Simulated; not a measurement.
# Mg2Zn5S8: the cost of one run

Computed with an electronic-structure code (DFT PBE, scalar-relativistic, plane waves, PAW, unless a step's input says otherwise).

3 further runs of the same task are left out: 1 that didn't finish, 2 set aside as unsound or not needed.

### Step 1. The system as given

Symmetry: I-4m2, No. 119, tetragonal system. Conventional cell: a = 7.788 Å, b = 7.788 Å, c = 11.013 Å, α = 90.00°, β = 90.00°, γ = 90.00°. Mg (site symmetry 2mm) has 4 S at 2.44 Å as nearest neighbours. Zn (site symmetry -4m2) is surrounded by 4 S at 2.37 Å. Around Zn (site symmetry 2) lie 4 S at 2.37 Å. S (site symmetry m) is surrounded by 3 Zn at 2.37 Å and 1 Mg at 2.44 Å. Around S (site symmetry m) lie 2 Zn at 2.37 Å and 1 Mg at 2.44 Å.

The input asks for a charge of -2 e on the cell.

As a file:

```xyz
15
Lattice="-5.5067 5.5067 0.0000 0.0000 5.5067 -5.5067 -5.5067 0.0000 -5.5067" Properties=species:S:1:pos:R:3 pbc="T T T"
Mg   -8.2601    8.2601   -8.2601
Mg   -2.7534    2.7534   -2.7534
Zn   -5.5067    5.5067   -2.7534
Zn   -5.5067    8.2601   -5.5067
Zn   -5.5067    2.7534   -5.5067
Zn   -8.2601    5.5067   -5.5067
Zn   -2.7534    5.5067   -5.5067
S    -6.8509    4.1626   -4.1626
S    -1.3441    4.1626   -4.1626
S    -6.8509    6.8509   -6.8509
S    -1.3441    1.3441   -1.3441
S    -4.1626    4.1626   -6.8509
S    -4.1626    4.1626   -1.3441
S    -4.1626    6.8509   -4.1626
S    -4.1626    1.3441   -4.1626
```

It goes back to an entry of the Materials Project, which need not be the stable form.

It is built from the cell relaxed beforehand with the same method (20.87 Å³/atom).

### Step 2. Setting up the jump

The supercell lacks one Zn atom, at fractional position (0.250, 0.750, 0.750), and holds 15 atoms and a charge of -2 e on a uniform background. Atom 4 (Zn), 3.89 Å away, is to jump into the empty site. The cell is fixed.

### Step 3. Relaxing around the vacancy

input.yaml reads:

```yaml
crystal:
  lattice:
    - [-5.5067264442, 5.5067264442, 0.0]
    - [0.0, 5.5067264442, -5.5067264442]
    - [-5.5067264442, 0.0, -5.5067264442]
  atoms:
    - { symbol: Mg, position: [0.75, 0.75, 0.75] }
    - { symbol: Mg, position: [0.25, 0.25, 0.25] }
    - { symbol: Zn, position: [0.75, 0.25, 0.25] }
    - { symbol: Zn, position: [0.75, 0.75, 0.25] }
    - { symbol: Zn, position: [0.25, 0.25, 0.75] }
    - { symbol: Zn, position: [0.75, 0.25, 0.75] }
    - { symbol: Zn, position: [0.25, 0.75, 0.25] }
    - { symbol: S, position: [0.6220439358, 0.1338681927, 0.6220439358] }
    - { symbol: S, position: [0.1220439358, 0.6338681927, 0.1220439358] }
    - { symbol: S, position: [0.6220439358, 0.6220439358, 0.6220439358] }
    - { symbol: S, position: [0.1220439358, 0.1220439358, 0.1220439358] }
    - { symbol: S, position: [0.1338681927, 0.6220439358, 0.6220439358] }
    - { symbol: S, position: [0.6338681927, 0.1220439358, 0.1220439358] }
    - { symbol: S, position: [0.6220439358, 0.6220439358, 0.1338681927] }
    - { symbol: S, position: [0.1220439358, 0.1220439358, 0.6338681927] }
total_charge: -2
basis:
  ecutwfc: 420
kpoints:
  mp_grid: { grid: [4, 4, 4] }
hamiltonian:
  xc: pbe
scf:
  occupations: { method: gaussian, width: 0.05 }
output:
  forces: true
  stress: true
  eigenvalues: true
  write_density: true
  write_potential: true
  elf: true
  volumetric_format: npy
relax:
  adjacent_minimum: "off"
  f_tol: 0.02
  max_steps: 50
```

Run with:

```bash
$ dft run input.yaml --threads 4 --pin off --max-ram 9216MiB --backend cpu --events-out ev --progress --plain --runs-dir out
```

Q: Estimate wall time and peak memory on 4 threads of Arm Neoverse V1, shared host.

About 57 s, with a peak of 1 GiB.
